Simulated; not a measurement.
**ZnCo3: a scan of the volume**

Aim, for ZnCo3: follow energy and moments against volume.

Program: an electronic-structure code. Level of theory: DFT PBEsol, scalar-relativistic, plane waves, PAW. These are calculated values, not measurements.

### 1 The system as given

Symmetry: Fm-3m, No. 225, cubic system. The conventional cell has a = 5.689 Å, b = 5.689 Å, c = 5.689 Å, α = 90.00°, β = 90.00°, γ = 90.00°. Zn (site symmetry m-3m) is surrounded by 8 Co at 2.46 Å. Around Co (site symmetry -43m) lie 4 Zn at 2.46 Å and 4 Co at 2.46 Å. Around Co (site symmetry m-3m) lie 8 Co at 2.46 Å.

Structure file:

```cif
data_structure
_symmetry_space_group_name_H-M 'Fm-3m'
_symmetry_Int_Tables_number 225
_cell_length_a 5.6893
_cell_length_b 5.6893
_cell_length_c 5.6893
_cell_angle_alpha 90.000
_cell_angle_beta 90.000
_cell_angle_gamma 90.000
_cell_volume 184.15
loop_
_atom_site_label
_atom_site_type_symbol
_atom_site_symmetry_multiplicity
_atom_site_Wyckoff_symbol
_atom_site_fract_x
_atom_site_fract_y
_atom_site_fract_z
_atom_site_occupancy
Zn1 Zn 4 a 0.00000 0.00000 0.00000 1
Co1 Co 8 c 0.25000 0.75000 0.75000 1
Co2 Co 4 b 0.50000 0.00000 0.00000 1
```

Source of the structure: the Materials Project (structure only). It is taken as it stands there.

### 2 The base input

Contents of input.yaml:

```yaml
crystal:
  lattice:
    - [0.0, 2.844629, 2.844629]
    - [2.844629, 0.0, 2.844629]
    - [2.844629, 2.844629, 0.0]
  atoms:
    - { symbol: Zn, position: [0.0, 0.0, 0.0] }
    - { symbol: Co, position: [0.25, 0.25, 0.25], spin: 1.56 }
    - { symbol: Co, position: [0.75, 0.75, 0.75], spin: 1.56 }
    - { symbol: Co, position: [0.5, 0.5, 0.5], spin: 2.1 }
basis:
  ecutwfc: 420
kpoints:
  mp_grid: { grid: [12, 12, 12] }
hamiltonian:
  xc: pbesol
scf:
  occupations: { method: gaussian, width: 0.1 }
output:
  forces: true
  stress: true
  eigenvalues: true
  populations: true
magnetization:
  spin_polarized: true
```

Its results, from an earlier run: -4639.8953 eV/atom at zero smearing, pressure -8.70 GPa, largest force 0.000 eV/Å, no gap on the mesh, site moments Co +1.41 (×2), Co +1.89 μB, in 15 SCF cycles and 14 s.

### 3 V/V0 = 0.8, start: ferromagnetic

Contents of input.yaml:

```yaml
crystal:
  lattice:
    - [0.0, 2.6407196404, 2.6407196404]
    - [2.6407196404, 0.0, 2.6407196404]
    - [2.6407196404, 2.6407196404, 0.0]
  atoms:
    - { symbol: Zn, position: [0.0, 0.0, 0.0] }
    - { symbol: Co, position: [0.25, 0.25, 0.25], spin: 3.0 }
    - { symbol: Co, position: [0.75, 0.75, 0.75], spin: 3.0 }
    - { symbol: Co, position: [0.5, 0.5, 0.5], spin: 3.0 }
basis:
  ecutwfc: 420
kpoints:
  mp_grid: { grid: [12, 12, 12] }
hamiltonian:
  xc: pbesol
scf:
  occupations: { method: gaussian, width: 0.1 }
  lower_state_search: "off"
output:
  forces: true
  stress: true
  eigenvalues: true
  populations: true
magnetization:
  spin_polarized: true
```

On the command line:

```sh
dft run input.yaml --threads 1 --pin off --max-ram 2560MiB --backend cpu --events-out ev --progress --plain --runs-dir out
```

What it wrote:

```text
Warning: RAYON_NUM_THREADS=1 ignored (pool sized by the plan → 1); use --threads N
Engine: dft, x86_64-unknown-linux-gnu
Pseudopotentials: kind: paw
Pseudopotential: Zn, paw, valence charge 12, recommended cutoff 420 eV (normal), Zn.paw
Pseudopotential: Co, paw, valence charge 17, recommended cutoff 420 eV (normal), Co.paw
Functional definition: PBEsol
  exchange = pbesol_x
  correlation = pbesol_c
Crystal: 4 atoms, lattice volume = 36.830 Å³
Basis set: ecut = 420 eV, 725 PW (Γ), exchange–correlation on 50×50×50 points (8 copies of the dense FFT grid, shifted against one another)
Bands: 44, of which v1, the nominal top of the filled ones, is band 32 counted from 1 (31 counted from 0)
Symmetry: 48 space group operations
Space group: Fm-3m (ITA 225), of the structure as read, at distance tolerance 3.3e-5 Å
Magnetic group: BNS 225.116 (UNI 1618), of the structure as read, at distance tolerance 3.3e-5 Å
k-points: 72 of 1728
Non-local potential: Zn, projectors of the file, l = 0: 2, l = 1: 2, l = 2: 3, l = 3: 1
Non-local potential: Co, projectors of the file, l = 0: 3, l = 1: 2, l = 2: 3, l = 3: 1
PAW form: soft (Blöchl's): semilocal exchange-correlation on the pseudo side does not see the compensation charge
PAW frozen core: Zn, regenerated for the run's functional, and the local potential with it (the file was generated under x = pbe(κ = 0.804, μ = 0.2195149727645171), c = pbe(β = 0.06672455060314922))
PAW frozen core: Co, regenerated for the run's functional, and the local potential with it (the file was generated under x = pbe(κ = 0.804, μ = 0.2195149727645171), c = pbe(β = 0.06672455060314922))
PAW one-centre angular grid: Zn, 590 points (default); XC on 64 Gauss nodes
PAW one-centre angular grid: Co, 590 points (default); XC on 64 Gauss nodes
Initial density: superposition of atomic densities (chi_scale 0.1, normalization cell)
Starting moments: Σ|m| = 9 μB on 3 of 4 sites
Initial wavefunctions: pseudopotential atomic-orbital guess
Functional: x = pbesol(κ = 0.804, μ = 0.12345679012345678), c = pbesol(β = 0.046)
SCF iter   1: F=—  HF=-18558.706722 eV  |F-HF|=—  |Δ(HF+E_count)|=         —  Δρ=1.57e-1 (↑1.47e-1 ↓1.57e-1)  dr2=5.65e0  dr2_m=6.30e0  M=4.986 μB ∫|m|=5.272 μB  β_m=0.30  ethr=3.10e-3  ⟨swp⟩=6.8  Hψ=23728  notcnv=0  defer=34
preconditioner: auto → Kerker (q_TF=auto, 2.984 Å⁻¹)  [metal: Δε(μ)=0.003 eV  Ē_g=13.005 eV  σ=0.100 eV  W_gap=0.02  n_scr=14 (ndim 8)  ℏωp=38.2 eV  f_vac=0.000  D(μ)=3.60/eV (n_scr^D=58)]
spin=Collinear: Kerker preconditioning applied to the charge; magnetization (m = ρ↑ − ρ↓) channel mixes plain (no charge-response kernel on spin).
SCF iter   2: F=—  HF=-18557.960382 eV  |F-HF|=—  |Δ(HF+E_count)|=   7.46e-1  Δρ=1.47e-1 (↑1.47e-1 ↓1.31e-1)  dr2=1.90e0  dr2_m=6.08e0  M=5.018 μB ∫|m|=5.392 μB  β_m=0.30  ethr=3.10e-3  ⟨swp⟩=2.3  Hψ=11375  notcnv=0  defer=730
Mixer restart at iter 2: flushing history
spin-set hold released at iteration 2 (the charge has settled, or the pull on large starting moments outlasts its swing): the magnetisation degrees of freedom join the quasi-Newton model from the next iteration; the mixer history was flushed
SCF iter   3: F=—  HF=-18558.308776 eV  |F-HF|=—  |Δ(HF+E_count)|=   3.48e-1  Δρ=1.32e-1 (↑1.06e-1 ↓1.32e-1)  dr2=2.68e0  dr2_m=4.07e0  M=4.837 μB ∫|m|=5.218 μB  β_m=0.55  ethr=3.02e-3  ⟨swp⟩=2.1  Hψ=8507  notcnv=0  defer=722
SCF iter   4: F=—  HF=-18559.192204 eV  |F-HF|=—  |Δ(HF+E_count)|=   8.83e-1  Δρ=1.97e-1 (↑1.00e-1 ↓1.97e-1)  dr2=1.54e1  dr2_m=3.57e0  M=4.156 μB ∫|m|=4.601 μB  β_m=0.21  ethr=3.02e-3  ⟨swp⟩=2.9  Hψ=9155  notcnv=0  defer=722  recentre
SCF iter   5: F=—  HF=-18558.497389 eV  |F-HF|=—  |Δ(HF+E_count)|=   6.95e-1  Δρ=6.93e-2 (↑6.93e-2 ↓6.04e-2)  dr2=3.18e-1  dr2_m=1.34e0  M=4.458 μB ∫|m|=4.845 μB  β_m=0.40  ethr=3.02e-3  ⟨swp⟩=2.4  Hψ=9875  notcnv=0  defer=732
SCF iter   6: F=—  HF=-18558.649334 eV  |F-HF|=—  |Δ(HF+E_count)|=   1.52e-1  Δρ=9.07e-3 (↑7.57e-3 ↓9.07e-3)  dr2=5.45e-2  dr2_m=7.55e-3  M=3.804 μB ∫|m|=4.179 μB  β_m=0.52  ethr=5.05e-4  ⟨swp⟩=2.1  Hψ=9818  notcnv=0  defer=731
SCF iter   7: F=—  HF=-18558.656043 eV  |F-HF|=—  |Δ(HF+E_count)|=   6.71e-3  Δρ=4.92e-3 (↑4.92e-3 ↓4.44e-3)  dr2=1.69e-2  dr2_m=1.21e-3  M=3.814 μB ∫|m|=4.155 μB  β_m=0.56  ethr=8.65e-5  ⟨swp⟩=2.0  Hψ=8285  notcnv=0  defer=734
SCF iter   8: F=—  HF=-18558.655395 eV  |F-HF|=—  |Δ(HF+E_count)|=   6.48e-4  Δρ=5.66e-3 (↑1.25e-3 ↓5.66e-3)  dr2=1.06e-2  dr2_m=2.23e-3  M=3.825 μB ∫|m|=4.149 μB  β_m=0.70  ethr=2.69e-5  ⟨swp⟩=2.0  Hψ=7300  notcnv=0  defer=734
SCF iter   9: F=—  HF=-18558.656701 eV  |F-HF|=—  |Δ(HF+E_count)|=   1.31e-3  Δρ=8.50e-3 (↑1.94e-3 ↓8.50e-3)  dr2=3.00e-2  dr2_m=3.84e-3  M=3.830 μB ∫|m|=4.151 μB  β_m=0.83  ethr=1.68e-5  ⟨swp⟩=2.0  Hψ=6308  notcnv=0  defer=734  recentre
SCF iter  10: F=—  HF=-18558.655101 eV  |F-HF|=—  |Δ(HF+E_count)|=   1.60e-3  Δρ=2.01e-3 (↑2.90e-4 ↓2.01e-3)  dr2=9.22e-4  dr2_m=4.13e-4  M=3.819 μB ∫|m|=4.141 μB  β_m=0.64  ethr=1.68e-5  ⟨swp⟩=1.3  Hψ=5702  notcnv=0  defer=734
SCF iter  11: F=—  HF=-18558.655093 eV  |F-HF|=—  |Δ(HF+E_count)|=   8.24e-6  Δρ=1.18e-3 (↑2.62e-4 ↓1.18e-3)  dr2=3.22e-4  dr2_m=1.51e-4  M=3.819 μB ∫|m|=4.140 μB  β_m=0.82  ethr=1.46e-6  ⟨swp⟩=1.1  Hψ=5626  notcnv=0  defer=734
SCF iter  12: F=—  HF=-18558.655098 eV  |F-HF|=—  |Δ(HF+E_count)|=   4.54e-6  Δρ=2.23e-4 (↑1.06e-4 ↓2.23e-4)  dr2=1.96e-5  dr2_m=4.01e-6  M=3.818 μB ∫|m|=4.139 μB  β_m=0.85  ethr=5.10e-7  ⟨swp⟩=1.2  Hψ=5652  notcnv=0  defer=734
SCF iter  13: F=—  HF=-18558.655087 eV  |F-HF|=—  |Δ(HF+E_count)|=   1.07e-5  Δρ=1.00e-4 (↑7.08e-5 ↓1.00e-4)  dr2=6.65e-6  dr2_m=2.10e-7  M=3.819 μB ∫|m|=4.140 μB  β_m=0.67  ethr=3.11e-8  ⟨swp⟩=2.0  Hψ=8148  notcnv=0  defer=734
SCF iter  14: F=—  HF=-18558.655086 eV  |F-HF|=—  |Δ(HF+E_count)|=   6.19e-7  Δρ=3.71e-5 (↑2.03e-5 ↓3.71e-5)  dr2=8.39e-7  dr2_m=3.48e-8  M=3.818 μB ∫|m|=4.140 μB  β_m=0.69  ethr=1.06e-8  ⟨swp⟩=2.1  Hψ=7029  notcnv=0  defer=734
SCF iter  15: F=—  HF=-18558.655086 eV  |F-HF|=—  |Δ(HF+E_count)|=   3.49e-8  Δρ=1.58e-5 (↑5.13e-6 ↓1.58e-5)  dr2=1.09e-7  dr2_m=1.38e-8  M=3.819 μB ∫|m|=4.140 μB  β_m=0.63  ethr=1.33e-9  ⟨swp⟩=1.4  Hψ=5762  notcnv=0  defer=734
SCF iter  16: F=-18558.655086 eV  HF=-18558.655086 eV  |F-HF|=4.32e-8  |Δ(HF+E_count)|=   4.50e-9  Δρ=1.00e-5 (↑4.01e-6 ↓1.00e-5)  dr2=5.05e-8  dr2_m=4.45e-9  M=3.819 μB ∫|m|=4.140 μB  ethr=1.59e-10  ⟨swp⟩=9.3  Hψ=27086  notcnv=0
SCF 1 converged in 16 iterations: F = -18558.655086 eV  dr2 = 5.05e-8
SCF converged after 16 iterations
Magnetization: 3.8186 μB (33.4093 up, 29.5907 down)
Absolute magnetization: 4.1428 μB (∫|ρ↑−ρ↓|, with the PAW one-centre terms)
Spin contamination: 0.0480 ħ² per cell (⟨S²⟩ above its minimum at these occupations)
Per-site moments (μB) at R_I (Å): [(-0.017077452350754856, 0.9433587458042996), (1.1353913749933697, 0.9433587458042996), (1.1353913749933684, 0.9433587458042993), (1.6760299358153878, 0.9433587458042993)]
Free energy (F): -18558.655086 eV
Harris-Foulkes:  -18558.655086 eV  (|F-HF|=4.32e-8)
Internal energy: -18558.635383 eV  (E = F + TS)
E sigma→0 (E₀):  -18558.645235 eV
Entropy (-TS):   -0.019703 eV (-4.926 meV/atom)
Fermi energy:    21.843391 eV
--- Per-component energies (eV) ---
  E_band       = -410.533737
  E_kinetic    = 1517.422758
  E_local      = -9154.504662  (includes V_loc(G=0)·N_el)
  E_nonlocal   = 1985.362571
  E_hartree    = 3890.225813
  E_xc         = -619.704555
  E_vxc        = -680.222001  (∫ρ·V_xc dr)
  E_paw        = -6239.222289  (= ΣΔE_a)
  E_vpaw       = -1859.039291  (= ΣTr[D̂ρ^β])
  E_aug_tail   = -0.000151  (compensation charges beyond the density's cutoff)
  E_ewald      = -9939.577481
  E_core_change = 1.362613  (= ΣΔE_core)
  E_smearing   = -0.019703  (= −TS)
  E_closure    = -0.000000  (closes the sum)
  Σ components = -18558.655086   (vs F -18558.655086, Δ=0.00e0)
--- Forces (eV/Å), atoms counted from 1 ---
  atom   1  Zn    -0.00000000     0.00000000    -0.00000000
  atom   2  Co    -0.00000000    -0.00000000     0.00000000
  atom   3  Co    -0.00000000     0.00000000     0.00000000
  atom   4  Co     0.00000000     0.00000000     0.00000000
  max |Σ_I F_I| component: 1.16e-17 eV/Å
--- Stress (GPa, compression-positive) ---
       54.210300      -0.000000      -0.000000
        0.000000      54.210300       0.000000
       -0.000000      -0.000000      54.210300
  P = ⅓ Tr σ = 54.2103 GPa (542.103 kbar)
--- Band table (eV; the first three rows and the last of 144) ---
  k-point 0 ↑: bands = ["-74.4668", "-73.5853", "-73.5649", "-37.9022", "-37.9022", "-37.9022", "-37.0693", "-37.0693", "-37.0693", "-36.9643", "-36.9643", "-36.9643", "10.5479", "13.7396", "13.7396", "14.0331", "14.0331", "14.0331", "17.4097", "17.4097", "17.4097", "17.5842", "17.5842", "18.0646", "18.0646", "18.0646", "20.3211", "20.3211", "21.0260", "21.0260", "21.0749", "21.0749", "21.0749", "29.9108", "29.9108", "29.9108", "29.9210", "29.9210", "29.9210", "31.2275", "31.9936", "31.9936", "31.9936", "34.1526"]
  k-point 1 ↑: bands = ["-74.4664", "-73.5851", "-73.5653", "-37.9031", "-37.9031", "-37.9024", "-37.0673", "-37.0673", "-37.0653", "-36.9686", "-36.9655", "-36.9655", "10.6705", "13.7665", "13.7665", "14.0231", "14.0380", "14.0380", "17.2478", "17.2478", "17.3546", "17.7778", "17.7778", "18.0616", "18.0616", "18.0996", "20.3092", "20.3092", "20.9137", "20.9147", "20.9147", "21.1195", "21.1195", "28.0239", "29.1758", "29.1758", "30.5467", "30.6344", "30.6344", "31.7232", "31.9625", "31.9625", "32.6453", "34.7143"]
  k-point 2 ↑: bands = ["-74.4655", "-73.5847", "-73.5666", "-37.9053", "-37.9053", "-37.9027", "-37.0615", "-37.0615", "-37.0545", "-36.9803", "-36.9691", "-36.9691", "11.0316", "13.8394", "13.8394", "14.0018", "14.0534", "14.0534", "17.0811", "17.0811", "17.2135", "17.8854", "17.8854", "18.1382", "18.2044", "18.2044", "20.2738", "20.2738", "20.5082", "20.7300", "20.7300", "21.1168", "21.1168", "26.1050", "28.5983", "28.5983", "30.4346", "30.6248", "30.6248", "31.9862", "32.5337", "32.5337", "33.9015", "36.5699"]
  k-point 71 ↓: bands = ["-72.4276", "-72.2087", "-72.2087", "-36.0612", "-35.9863", "-35.9863", "-35.7540", "-35.6398", "-35.6397", "-35.6100", "-35.6100", "-35.5920", "13.7997", "13.8740", "13.8740", "14.2438", "14.2983", "15.1285", "16.9117", "16.9117", "18.1447", "19.0684", "19.1188", "19.2031", "19.2031", "20.3721", "20.3721", "20.9593", "21.4830", "22.0250", "22.1309", "22.1309", "22.2163", "22.7899", "23.1953", "23.1953", "32.3081", "32.9791", "33.2248", "33.2248", "40.3788", "40.3788", "40.7863", "40.7982"]
--- Löwdin populations: 4 sites ---
  site symbol       q [e]    m [muB]
     0     Zn     11.0309     0.0078
     1     Co     17.0264     1.1379
     2     Co     17.0264     1.1379
     3     Co     16.8463     1.6904
  spilling = 0.016985 (of n_electrons = 63.000000)
```

Run time: 10 s. Hardware: 1 thread of Intel Xeon 6975P-C (Granite Rapids), shared host; peak memory 0.56 GiB.

This run gives -4639.6613 eV/atom at zero smearing, pressure 54.21 GPa and no gap on the mesh. Site moments in spheres: Co +1.14 (×2), Co +1.68 μB; cell moment 3.82 μB.

### 4 V/V0 = 0.86, start: ferromagnetic

Changes to input.yaml since step 3:

```diff
@@ -2,5 +2,5 @@
   lattice:
-    - [0.0, 2.6407196404, 2.6407196404]
-    - [2.6407196404, 0.0, 2.6407196404]
-    - [2.6407196404, 2.6407196404, 0.0]
+    - [0.0, 2.7051526907, 2.7051526907]
+    - [2.7051526907, 0.0, 2.7051526907]
+    - [2.7051526907, 2.7051526907, 0.0]
   atoms:
```

On the command line:

```sh
dft run input.yaml --threads 1 --pin off --max-ram 2560MiB --backend cpu --events-out ev --progress --plain --runs-dir out
```

What it wrote (excerpt; [...] marks lines left out):

```text
[...]
SCF converged after 18 iterations
an eigenvalue changed by more than its tolerance at an iteration that met the thresholds in force, so the SCF went on 1 time: the last check found none over its tolerance
Magnetization: 3.9908 μB (33.4954 up, 29.5046 down)
Absolute magnetization: 4.3696 μB (∫|ρ↑−ρ↓|, with the PAW one-centre terms)
[...]
       26.548488       0.000000       0.000000
       -0.000000      26.548488       0.000000
       -0.000000      -0.000000      26.548488
  P = ⅓ Tr σ = 26.5485 GPa (265.485 kbar)
--- Band table (eV; the first three rows and the last of 144) ---
[...]
--- Löwdin populations: 4 sites ---
  site symbol       q [e]    m [muB]
     0     Zn     11.0526     0.0037
     1     Co     17.0092     1.2020
     2     Co     17.0092     1.2020
     3     Co     16.8313     1.7575
  spilling = 0.017425 (of n_electrons = 63.000000)
```

Wall time 13 s (1 thread of Intel Xeon 6975P-C (Granite Rapids), shared host); peak memory 0.57 GiB.

Result: -4639.8315 eV/atom at zero smearing, pressure 26.55 GPa and no gap on the mesh. Site moments in spheres: Co +1.20 (×2), Co +1.75 μB; cell moment 3.99 μB.

### 5 V/V0 = 0.92, start: ferromagnetic

Changes to input.yaml since step 4:

```diff
@@ -2,5 +2,5 @@
   lattice:
-    - [0.0, 2.7051526907, 2.7051526907]
-    - [2.7051526907, 0.0, 2.7051526907]
-    - [2.7051526907, 2.7051526907, 0.0]
+    - [0.0, 2.7666543801, 2.7666543801]
+    - [2.7666543801, 0.0, 2.7666543801]
+    - [2.7666543801, 2.7666543801, 0.0]
   atoms:
```

On the command line:

```sh
dft run input.yaml --threads 1 --pin off --max-ram 2560MiB --backend cpu --events-out ev --progress --plain --runs-dir out
```

What it wrote (excerpt; [...] marks lines left out):

```text
Warning: RAYON_NUM_THREADS=1 ignored (pool sized by the plan → 1); use --threads N
[...]
Pseudopotentials: kind: paw
Pseudopotential: Zn, paw, valence charge 12, recommended cutoff 420 eV (normal), Zn.paw
Pseudopotential: Co, paw, valence charge 17, recommended cutoff 420 eV (normal), Co.paw
Functional definition: PBEsol
[...]
Crystal: 4 atoms, lattice volume = 42.354 Å³
[...]
--- Stress (GPa, compression-positive) ---
        7.629527      -0.000000      -0.000000
       -0.000000       7.629527       0.000000
       -0.000000       0.000000       7.629527
  P = ⅓ Tr σ = 7.6295 GPa (76.295 kbar)
--- Band table (eV; the first three rows and the last of 144) ---
[...]
--- Löwdin populations: 4 sites ---
  site symbol       q [e]    m [muB]
     0     Zn     11.0717    -0.0004
     1     Co     16.9954     1.2890
     2     Co     16.9954     1.2890
     3     Co     16.8184     1.8103
  spilling = 0.017765 (of n_electrons = 63.000000)
```

It took 13 s on 1 thread of Intel Xeon 6975P-C (Granite Rapids), shared host; peak memory 0.58 GiB.

Result: -4639.9024 eV/atom at zero smearing, pressure 7.63 GPa and no gap on the mesh. Site moments in spheres: Co +1.29 (×2), Co +1.81 μB; cell moment 4.19 μB.

### 6 V/V0 = 0.96, start: ferromagnetic

Changes to input.yaml since step 5:

```diff
@@ -2,5 +2,5 @@
   lattice:
-    - [0.0, 2.7666543801, 2.7666543801]
-    - [2.7666543801, 0.0, 2.7666543801]
-    - [2.7666543801, 2.7666543801, 0.0]
+    - [0.0, 2.8061833547, 2.8061833547]
+    - [2.8061833547, 0.0, 2.8061833547]
+    - [2.8061833547, 2.8061833547, 0.0]
   atoms:
```

On the command line:

```sh
dft run input.yaml --threads 1 --pin off --max-ram 2560MiB --backend cpu --events-out ev --progress --plain --runs-dir out
```

What it wrote (excerpt; [...] marks lines left out):

```text
Warning: RAYON_NUM_THREADS=1 ignored (pool sized by the plan → 1); use --threads N
[...]
Pseudopotentials: kind: paw
Pseudopotential: Zn, paw, valence charge 12, recommended cutoff 420 eV (normal), Zn.paw
Pseudopotential: Co, paw, valence charge 17, recommended cutoff 420 eV (normal), Co.paw
Functional definition: PBEsol
[...]
Crystal: 4 atoms, lattice volume = 44.196 Å³
[...]
--- Stress (GPa, compression-positive) ---
       -1.536067      -0.000000      -0.000000
       -0.000000      -1.536067       0.000000
        0.000000       0.000000      -1.536067
  P = ⅓ Tr σ = -1.5361 GPa (-15.361 kbar)
--- Band table (eV; the first three rows and the last of 144) ---
[...]
--- Löwdin populations: 4 sites ---
  site symbol       q [e]    m [muB]
     0     Zn     11.0842    -0.0019
     1     Co     16.9866     1.3541
     2     Co     16.9866     1.3541
     3     Co     16.8103     1.8496
  spilling = 0.017974 (of n_electrons = 63.000000)
```

Run time: 12 s. Hardware: 1 thread of Intel Xeon 6975P-C (Granite Rapids), shared host; peak memory 0.58 GiB.

This run gives -4639.9105 eV/atom at zero smearing, pressure -1.54 GPa and no gap on the mesh. Site moments in spheres: Co +1.35 (×2), Co +1.85 μB; cell moment 4.35 μB.

(Continued in part 2 of 3.)
